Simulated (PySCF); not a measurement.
# BHLYP/def2-TZVP (core potential) run of IBr (iodine monobromide)

What is the vertical singlet–triplet gap of IBr (iodine monobromide) at BHLYP/def2-TZVP (core potential)? Input form: a Python script.

The calculation is run with PySCF 2.14.0.

2 further runs of the same task are left out: 2 set aside as unsound or not needed.

**Experimental background.**

From NIST CCCBDB, for the gas: dipole moment 0.74 D.

How close the calculation comes is told below.

## 1. The structure to begin with

IBr: 2 atoms, total charge 0, spin state singlet. As SMILES, `BrI`. The coordinates come from a PBE0-D4/def2-TZVP relaxation.

Bond lengths: Br1–I2 2.464 Å.

## 2. The energy at BHLYP/def2-TZVP (core potential)

Contents of input.py:

```python
from pyscf import gto, dft

mol = gto.M(
    atom=[
    ('Br', (0.000000, -0.000000, -0.002890)),
    ('I', (-0.000000, 0.000000, 2.460860)),
],
    verbose=4,
    charge=0,
    max_memory=1860,
    basis='def2-tzvp',
    ecp={'I': 'def2-svp'},
)

mf = dft.RKS(mol, xc='bhandhlyp')
mf.conv_tol = 1e-10
mf.grids.level = 5
mf.kernel()
if not mf.converged:
    mf = mf.newton().run(mf.mo_coeff, mf.mo_occ)

energy = mf.e_tot
print('E = %.10f Eh' % energy)
```

On the command line:

```sh
OMP_NUM_THREADS=1 python input.py
```

What it wrote:

```text
PySCF version 2.14.0

[INPUT] num. atoms = 2
[INPUT] num. electrons = 60
[INPUT] charge = 0
[INPUT] spin (= nelec alpha-beta = 2S) = 0
[INPUT] symmetry False subgroup None
[INPUT] Mole.unit = angstrom
[INPUT] Symbol           X                Y                Z      unit          X                Y                Z       unit  Magmom
[INPUT]  1 Br     0.000000000000   0.000000000000  -0.002890000000 AA    0.000000000000   0.000000000000  -0.005461308500 Bohr   0.0
[INPUT]  2 I      0.000000000000   0.000000000000   2.460860000000 AA    0.000000000000   0.000000000000   4.650351430897 Bohr   0.0

nuclear repulsion = 187.937111945205
number of shells = 32
number of NR pGTOs = 198
number of NR cGTOs = 98
basis = def2-tzvp
ecp = {'I': 'def2-svp'}

******** <class 'pyscf.dft.rks.RKS'> ********
method = RKS
initial guess = minao
damping factor = 0
level_shift factor = 0
DIIS = <class 'pyscf.scf.diis.CDIIS'>
diis_start_cycle = 1
diis_space = 8
diis_damp = 0
SCF conv_tol = 1e-10
SCF conv_tol_grad = None
SCF max_cycles = 50
direct_scf = True
direct_scf_tol = 1e-13
XC library pyscf.dft.libxc version 7.0.0
    S. Lehtola, C. Steigemann, M. J.T. Oliveira, and M. A.L. Marques.,  SoftwareX 7, 1–5 (2018)
XC functionals = bhandhlyp
    Defined through Gaussian implementation.
radial grids:
    Treutler-Ahlrichs [JCP 102, 346 (1995); DOI:10.1063/1.469408] (M4) radial grids

becke partition: Becke, JCP 88, 2547 (1988); DOI:10.1063/1.454033
pruning grids: <function nwchem_prune>
grids dens level: 5
symmetrized grids: False
atomic radii adjust function: <function treutler_atomic_radii_adjust>
small_rho_cutoff = 0
Set gradient conv threshold to 1e-05
Initial guess from minao.
tot grids = 91560
init E= -2828.3448591111
  HOMO = -0.670248804219964  LUMO = -0.639907374806081  gap/eV = 0.82563
cycle= 1 E= -2869.95483524125  delta_E= -41.6  |g|= 3.21  |ddm|= 18.8

WARN: HOMO 0.031800744973114 == LUMO 0.0318007449731265

cycle= 2 E= -2868.3806138812  delta_E= 1.57  |g|= 3.56  |ddm|= 13.2
  HOMO = -0.289235250663388  LUMO = -0.121851076007957  gap/eV = 4.55476
cycle= 3 E= -2871.59399948324  delta_E= -3.21  |g|= 0.735  |ddm|= 11.5
  HOMO = -0.274605084164694  LUMO = -0.130435306536  gap/eV = 3.92306
cycle= 4 E= -2871.7615167122  delta_E= -0.168  |g|= 0.458  |ddm|= 1.34
  HOMO = -0.301311991540184  LUMO = -0.0927463675542839  gap/eV = 5.67536
cycle= 5 E= -2871.8072586951  delta_E= -0.0457  |g|= 0.12  |ddm|= 0.402
  HOMO = -0.316206371455792  LUMO = -0.0984861438626865  gap/eV = 5.92447
cycle= 6 E= -2871.81123601539  delta_E= -0.00398  |g|= 0.0299  |ddm|= 0.123
  HOMO = -0.318779214118622  LUMO = -0.0972761922940464  gap/eV = 6.02740
cycle= 7 E= -2871.81146075495  delta_E= -0.000225  |g|= 0.0112  |ddm|= 0.0454
  HOMO = -0.318353285006272  LUMO = -0.0965910798870198  gap/eV = 6.03446
cycle= 8 E= -2871.81147754896  delta_E= -1.68e-05  |g|= 0.00129  |ddm|= 0.00718
  HOMO = -0.318185147993696  LUMO = -0.096387683369116  gap/eV = 6.03542
cycle= 9 E= -2871.81147825249  delta_E= -7.04e-07  |g|= 0.000276  |ddm|= 0.00227
  HOMO = -0.318200589623284  LUMO = -0.0964044737620924  gap/eV = 6.03538
cycle= 10 E= -2871.81147828854  delta_E= -3.6e-08  |g|= 7.45e-05  |ddm|= 0.000593
  HOMO = -0.318213487872426  LUMO = -0.0964207300890223  gap/eV = 6.03529
cycle= 11 E= -2871.81147829121  delta_E= -2.68e-09  |g|= 3.07e-05  |ddm|= 0.000147
  HOMO = -0.318211735673947  LUMO = -0.0964167182061999  gap/eV = 6.03535
cycle= 12 E= -2871.81147829153  delta_E= -3.2e-10  |g|= 5.37e-06  |ddm|= 5.33e-05
  HOMO = -0.318212025094273  LUMO = -0.0964174892690011  gap/eV = 6.03534
cycle= 13 E= -2871.81147829155  delta_E= -1.27e-11  |g|= 6.54e-07  |ddm|= 9.2e-06
  HOMO = -0.318212108363083  LUMO = -0.0964175488589945  gap/eV = 6.03534
Extra cycle  E= -2871.81147829154  delta_E= 8.19e-12  |g|= 5.16e-07  |ddm|= 1.21e-06
converged SCF energy = -2871.81147829154
E = -2871.8114782915 Eh
```

It took 16 s on 1 thread of Arm Neoverse N1, shared host; peak memory 0.47 GiB.

## 3. The triplet at the same level

Contents of job.py:

```python
from pyscf import gto, dft

mol = gto.M(
    atom=[
    ('Br', (0.000000, -0.000000, -0.002890)),
    ('I', (-0.000000, 0.000000, 2.460860)),
],
    verbose=3,
    ecp={'I': 'def2-svp'},
    basis='def2-tzvp',
    spin=2,
    max_memory=1860,
    charge=0,
)

myscf = dft.UKS(mol)
myscf.xc = 'bhandhlyp'
myscf.conv_tol = 1e-10
myscf.grids.level = 5
myscf.kernel()
if not myscf.converged:
    myscf = myscf.newton().run(myscf.mo_coeff, myscf.mo_occ)

energy = myscf.e_tot
print(f'total energy: {energy:.8f} hartree')
```

On the command line:

```sh
OMP_NUM_THREADS=1 python job.py
```

What it wrote:

```text
WARN: HOMO -0.639907374806074 >= LUMO -0.670248804219991

WARN: HOMO -0.205274620763262 >= LUMO -0.227371918887934

converged SCF energy = -2871.73540062797  <S^2> = 2.0098342  2S+1 = 3.006549
total energy: -2871.73540063 hartree
```

It took 33 s on 1 thread of Arm Neoverse N1, shared host; peak memory 0.48 GiB.

## 4. Results

Level: BHLYP/def2-TZVP (core potential).

```
                                        quantity           value
                           singlet: total energy  -2871.81148 Eh
                          singlet: dipole moment          0.78 D
                            singlet: HOMO energy        -8.66 eV
                            singlet: LUMO energy        -2.62 eV
                          singlet: HOMO–LUMO gap         6.04 eV
                           triplet: total energy  -2871.73540 Eh
                          triplet: dipole moment          1.17 D
     triplet: HOMO energy (highest over α and β)        -6.62 eV
      triplet: LUMO energy (lowest over α and β)        -4.72 eV
                                   triplet: ⟨S²⟩           2.010
vertical energy of the triplet above the singlet        2.070 eV
```

At this shape the triplet lies 2.07 eV (48 kcal/mol) above the singlet. At BHLYP/def2-TZVP: Experiment gives 0.74 D for the dipole moment (NIST CCCBDB), so the computed value is 0.04 D (6 %) too high.
